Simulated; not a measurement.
# C₂HF₃O₂: energies up the ladder, part 1 of 2

The task, for C₂HF₃O₂: energies up the ladder.

Computed with an electronic-structure code (the levels named in each step, unless a step's input says otherwise).

**Measured values to compare with.**

NIST CCCBDB Release 22 (SRD 101), experimental dipoles reports, for the gas of C2HF3O2: dipole moment 2.28 D.

The results are compared with them further down.

## 1. The structure to begin with

Bond lengths: O1–C2 1.190 Å, C2–O3 1.317 Å, C2–C4 1.560 Å, C4–F5 1.336 Å, C4–F6 1.329 Å, C4–F7 1.337 Å, O3–H8 0.973 Å. Angles: O1–C2–O3 127.1°, O1–C2–C4 123.6°, O3–C2–C4 109.4°, C2–O3–H8 112.2°, C2–C4–F5 111.0°, C2–C4–F6 111.5°, C2–C4–F7 111.0°, F5–C4–F6 107.9°, F5–C4–F7 107.5°, F6–C4–F7 107.8°.

Structure file:

```xyz
8

O     1.1971    1.4701   -0.5503
C     0.9297    0.4126   -0.0735
O     1.7670   -0.4510    0.4618
C    -0.5203   -0.1565    0.0044
F    -0.6162   -1.3163   -0.6526
F    -1.4025    0.6856   -0.5242
F    -0.8790   -0.3819    1.2727
H     2.6873   -0.1354    0.4350
```

## 2. A rough first relaxation, PBE-D4/def2-SVPD

Input file input.yaml:

```yaml
crystal:
  periodic: [false, false, false]
  atoms:
    - { symbol: O, position_ang: [1.19715, 1.47006, -0.55034] }
    - { symbol: C, position_ang: [0.92966, 0.41263, -0.0735] }
    - { symbol: O, position_ang: [1.76699, -0.451, 0.46182] }
    - { symbol: C, position_ang: [-0.52033, -0.15649, 0.00443] }
    - { symbol: F, position_ang: [-0.61618, -1.3163, -0.65257] }
    - { symbol: F, position_ang: [-1.40253, 0.68561, -0.52418] }
    - { symbol: F, position_ang: [-0.87899, -0.38187, 1.27269] }
    - { symbol: H, position_ang: [2.68728, -0.13539, 0.43495] }
basis:
  gaussian: { orbitals: def2-SVPD }
hamiltonian:
  xc: pbe
  dispersion: d4
relax:
  f_tol: 0.03
  max_steps: 200
```

Command:

```bash
> dft run input.yaml --threads 4 --pin off --max-ram 10240MiB --backend cpu --events-out ev --progress --plain --runs-dir out
```

The program printed, cut to the lines that bear on the results:

```text
Warning: RAYON_NUM_THREADS=4 ignored (pool sized by the plan → 4); use --threads N
[...]
Functional definition: PBE
[...]
1327 factors; their error is unknown
[...]
mean field -14311.35345121 eV, -525.9325387484 hartree, gradient 5.8e-5 eV, S^2 0.000000; 0 other end points of the search recorded, 0 dependent functions left out
[...]
reference -14311.35350117 eV, -525.9325405841 hartree; 28, 28 occupied and 135, 135 virtual orbitals, 1327 factors
relax step   1: F+E_penalty+E_count = -14311.50188925 eV  Δ(F+E_penalty+E_count) = +0.000e0 eV  max|allowed force component| = 1.500e0 eV/Å  Δτ_max = 0.0000 Å  (29 SCF iters, accepted)
[...]
relax step   4: F+E_penalty+E_count = -14311.56265889 eV  Δ(F+E_penalty+E_count) = -1.619e-3 eV  max|allowed force component| = 6.148e-2 eV/Å  Δτ_max = 0.0116 Å  (32 SCF iters, accepted)
[...]
relax step   5: F+E_penalty+E_count = -14311.56312623 eV  Δ(F+E_penalty+E_count) = -4.673e-4 eV  max|allowed force component| = 2.576e-2 eV/Å  Δτ_max = 0.0100 Å  (33 SCF iters, accepted)
1327 factors; their error is unknown
[...]
mean field -14311.41516875 eV, -525.9348068261 hartree, gradient 2.0e-5 eV, S^2 0.000000; 1 other end points of the search recorded, 0 dependent functions left out
[...]
reference -14311.41521887 eV, -525.9348086677 hartree; 28, 28 occupied and 135, 135 virtual orbitals, 1327 factors
Total energy: -14311.56317634 eV, -525.9402460046 hartree
Atom 0 at     1.203356     1.472534    -0.550575 Å, force     0.007946    -0.006662    -0.003412 eV/Å
Atom 1 at     0.922888     0.401269    -0.069541 Å, force    -0.004204    -0.004191     0.025760 eV/Å
Atom 2 at     1.777505    -0.479730     0.477068 Å, force    -0.001241     0.017279    -0.014540 eV/Å
Atom 3 at    -0.529687    -0.160456     0.005651 Å, force     0.010669    -0.008159    -0.001886 eV/Å
Atom 4 at    -0.615325    -1.332170    -0.665830 Å, force    -0.007956     0.008029     0.006733 eV/Å
Atom 5 at    -1.392419     0.708783    -0.534156 Å, force     0.001447    -0.007643     0.005438 eV/Å
Atom 6 at    -0.883032    -0.381582     1.293082 Å, force     0.000015     0.003163    -0.017547 eV/Å
Atom 7 at     2.679765    -0.101398     0.417600 Å, force    -0.006676    -0.001816    -0.000545 eV/Å
Dipole moment:     0.425778    -0.148026     0.130309 e Å
```

It took 52 s on 4 threads of AMD EPYC (Zen 3), shared host; peak memory 0.21 GiB.

The steps of the relaxation:

```csv
step,E - E(step 1) (eV),largest force component (eV/Å)
1,0.0000,1.5003
2,-0.0502,0.5339
3,-0.0592,0.1489
4,-0.0608,0.0615
5,-0.0612,0.0258
```

Step 1 is the start.

Before: Bond lengths: O1–C2 1.190 Å, C2–O3 1.317 Å, C2–C4 1.560 Å, C4–F5 1.336 Å, C4–F6 1.329 Å, C4–F7 1.337 Å, O3–H8 0.973 Å. Angles: O1–C2–O3 127.1°, O1–C2–C4 123.6°, O3–C2–C4 109.4°, C2–O3–H8 112.2°, C2–C4–F5 111.0°, C2–C4–F6 111.5°, C2–C4–F7 111.0°, F5–C4–F6 107.9°, F5–C4–F7 107.5°, F6–C4–F7 107.8°.

After: Bond lengths: O1–C2 1.207 Å, C2–O3 1.344 Å, C2–C4 1.559 Å, C4–F5 1.353 Å, C4–F6 1.338 Å, C4–F7 1.353 Å, O3–H8 0.980 Å. Angles: O1–C2–O3 126.6°, O1–C2–C4 123.7°, O3–C2–C4 109.7°, C2–O3–H8 107.9°, C2–C4–F5 110.3°, C2–C4–F6 110.3°, C2–C4–F7 110.4°, F5–C4–F6 108.7°, F5–C4–F7 108.3°, F6–C4–F7 108.8°.

## 3. Relaxation, PBE0-D4/def2-TZVPPD

Input file input.yaml:

```yaml
crystal:
  periodic: [false, false, false]
  atoms:
    - { symbol: O, position_ang: [1.20335589, 1.47253358, -0.55057521] }
    - { symbol: C, position_ang: [0.92288767, 0.40126901, -0.06954109] }
    - { symbol: O, position_ang: [1.77750507, -0.47973009, 0.47706831] }
    - { symbol: C, position_ang: [-0.5296874, -0.16045614, 0.00565129] }
    - { symbol: F, position_ang: [-0.61532503, -1.33216986, -0.66583025] }
    - { symbol: F, position_ang: [-1.39241935, 0.70878303, -0.53415555] }
    - { symbol: F, position_ang: [-0.88303215, -0.38158176, 1.29308241] }
    - { symbol: H, position_ang: [2.6797653, -0.10139777, 0.4176001] }
basis:
  gaussian: { orbitals: def2-TZVPPD.json }
hamiltonian:
  xc: pbe0
  dispersion: d4
relax:
  f_tol: 0.002
  max_steps: 150
```

Command:

```bash
> dft run input.yaml --threads 4 --pin off --max-ram 10240MiB --backend cpu --events-out ev --progress --plain --runs-dir out
```

The program printed, cut to the lines that bear on the results:

```text
Warning: RAYON_NUM_THREADS=4 ignored (pool sized by the plan → 4); use --threads N
[...]
Functional definition: PBE0
[...]
1366 factors; their error is unknown
[...]
mean field -14327.10735587 eV, -526.5114840661 hartree, gradient 1.2e-5 eV, S^2 0.000000; 0 other end points of the search recorded, 0 dependent functions left out
[...]
reference -14327.10740367 eV, -526.5114858227 hartree; 28, 28 occupied and 263, 263 virtual orbitals, 1366 factors
relax step   1: F+E_penalty+E_count = -14327.23011101 eV  Δ(F+E_penalty+E_count) = +0.000e0 eV  max|allowed force component| = 1.445e0 eV/Å  Δτ_max = 0.0000 Å  (32 SCF iters, accepted)
[...]
relax step   6: F+E_penalty+E_count = -14327.28973777 eV  Δ(F+E_penalty+E_count) = -3.016e-6 eV  max|allowed force component| = 2.520e-3 eV/Å  Δτ_max = 0.0003 Å  (36 SCF iters, accepted)
[...]
reference -14327.16625089 eV, -526.5136484182 hartree; 28, 28 occupied and 263, 263 virtual orbitals, 1366 factors
Total energy: -14327.28978546 eV, -526.5181882299 hartree
Atom 0 at     1.193627     1.451934    -0.541888 Å, force    -0.000786    -0.000146    -0.000151 eV/Å
Atom 1 at     0.918876     0.395575    -0.066096 Å, force     0.000526     0.000594     0.000255 eV/Å
Atom 2 at     1.766441    -0.473057     0.472286 Å, force     0.000017     0.000110    -0.000186 eV/Å
Atom 3 at    -0.521729    -0.159339     0.006149 Å, force     0.000137     0.000334    -0.000287 eV/Å
Atom 4 at    -0.606530    -1.313055    -0.655805 Å, force    -0.000133    -0.000217     0.000043 eV/Å
Atom 5 at    -1.371451     0.698834    -0.526800 Å, force     0.000167    -0.000093     0.000079 eV/Å
Atom 6 at    -0.870758    -0.376190     1.274048 Å, force     0.000006    -0.000060    -0.000011 eV/Å
Atom 7 at     2.654574    -0.097453     0.411405 Å, force     0.000065    -0.000522     0.000257 eV/Å
Dipole moment:     0.412765    -0.153415     0.131161 e Å
```

It took 3.7 min on 4 threads of AMD EPYC (Zen 3), shared host; peak memory 0.97 GiB.

Relaxation path:

```
step  E - E(step 1) (eV)  largest force component (eV/Å)
   1              0.0000                          1.4454
   2             -0.0536                          0.3789
   3             -0.0595                          0.0567
   4             -0.0596                          0.0308
   5             -0.0596                          0.0115
   6             -0.0596                          0.0025
   7             -0.0596                          0.0008
```

Step 1 is the start.

Before: Bond lengths: O1–C2 1.207 Å, C2–O3 1.344 Å, C2–C4 1.559 Å, C4–F5 1.353 Å, C4–F6 1.338 Å, C4–F7 1.353 Å, O3–H8 0.980 Å. Angles: O1–C2–O3 126.6°, O1–C2–C4 123.7°, O3–C2–C4 109.7°, C2–O3–H8 107.9°, C2–C4–F5 110.3°, C2–C4–F6 110.3°, C2–C4–F7 110.4°, F5–C4–F6 108.7°, F5–C4–F7 108.3°, F6–C4–F7 108.8°.

After: Bond lengths: O1–C2 1.191 Å, C2–O3 1.328 Å, C2–C4 1.545 Å, C4–F5 1.333 Å, C4–F6 1.320 Å, C4–F7 1.333 Å, O3–H8 0.966 Å. Angles: O1–C2–O3 126.5°, O1–C2–C4 123.5°, O3–C2–C4 109.9°, C2–O3–H8 107.9°, C2–C4–F5 110.3°, C2–C4–F6 110.3°, C2–C4–F7 110.3°, F5–C4–F6 108.7°, F5–C4–F7 108.4°, F6–C4–F7 108.7°.

## 4. Frequencies, PBE0-D4/def2-TZVPPD

Input file input.yaml:

```yaml
crystal:
  periodic: [false, false, false]
  atoms:
    - { symbol: O, position_ang: [1.19362668, 1.45193397, -0.54188753] }
    - { symbol: C, position_ang: [0.91887596, 0.39557492, -0.06609558] }
    - { symbol: O, position_ang: [1.7664408, -0.47305672, 0.47228562] }
    - { symbol: C, position_ang: [-0.52172887, -0.159339, 0.00614939] }
    - { symbol: F, position_ang: [-0.60653005, -1.31305495, -0.65580469] }
    - { symbol: F, position_ang: [-1.3714507, 0.69883404, -0.52680018] }
    - { symbol: F, position_ang: [-0.87075803, -0.37618959, 1.27404814] }
    - { symbol: H, position_ang: [2.6545742, -0.09745268, 0.41140485] }
basis:
  gaussian: { orbitals: def2-TZVPPD.json }
hamiltonian:
  xc: pbe0
  dispersion: d4
phonons: {}
```

Command:

```bash
> dft run input.yaml --threads 4 --pin off --max-ram 10240MiB --backend cpu --events-out ev --progress --plain --runs-dir out
```

The program printed, cut to the lines that bear on the results:

```text
Warning: RAYON_NUM_THREADS=4 ignored (pool sized by the plan → 4); use --threads N
[...]
Functional definition: PBE0
[...]
1366 factors; their error is unknown
[...]
mean field -14327.16620414 eV, -526.5136466999 hartree, gradient 1.1e-5 eV, S^2 0.000000; 0 other end points of the search recorded, 0 dependent functions left out
[...]
reference -14327.16625146 eV, -526.5136484391 hartree; 28, 28 occupied and 263, 263 virtual orbitals, 1366 factors
[...]
1366 factors; their error is unknown
mean field -14327.16617346 eV, -526.5136455725 hartree, gradient 1.6e-6 eV, S^2 0.000000; 0 other end points of the search recorded, 0 dependent functions left out
[...]
reference -14327.16622079 eV, -526.5136473119 hartree; 28, 28 occupied and 263, 263 virtual orbitals, 1366 factors
[...]
1366 factors; their error is unknown
[...]
Total energy: -14327.28978603 eV, -526.5181882508 hartree
Atom 0 at     1.193627     1.451934    -0.541888 Å, force    -0.000785    -0.000147    -0.000150 eV/Å
Atom 1 at     0.918876     0.395575    -0.066096 Å, force     0.000527     0.000598     0.000253 eV/Å
Atom 2 at     1.766441    -0.473057     0.472286 Å, force     0.000012     0.000115    -0.000189 eV/Å
Atom 3 at    -0.521729    -0.159339     0.006149 Å, force     0.000126     0.000337    -0.000291 eV/Å
Atom 4 at    -0.606530    -1.313055    -0.655805 Å, force    -0.000132    -0.000218     0.000042 eV/Å
Atom 5 at    -1.371451     0.698834    -0.526800 Å, force     0.000175    -0.000100     0.000084 eV/Å
Atom 6 at    -0.870758    -0.376190     1.274048 Å, force     0.000007    -0.000060    -0.000008 eV/Å
Atom 7 at     2.654574    -0.097453     0.411405 Å, force     0.000069    -0.000525     0.000259 eV/Å
Dipole moment:     0.412765    -0.153415     0.131161 e Å
Vibrations: 32.38 237.93 243.62 391.11 426.81 511.55 593.44 604.67 674.24 802.07 810.89 1164.84 1205.31 1223.97 1280.11 1436.94 1894.56 3798.78 cm⁻¹, zero-point energy 1.074523 eV
```

Wall time 14 min (4 threads of AMD EPYC (Zen 3), shared host); peak memory 0.99 GiB.

Harmonic frequencies (cm⁻¹; negative: imaginary): 32, 238, 244, 391, 427, 512, 593, 605, 674, 802, 811, 1165, 1205, 1224, 1280, 1437, 1895, 3799.

(Continued in part 2 of 2.)
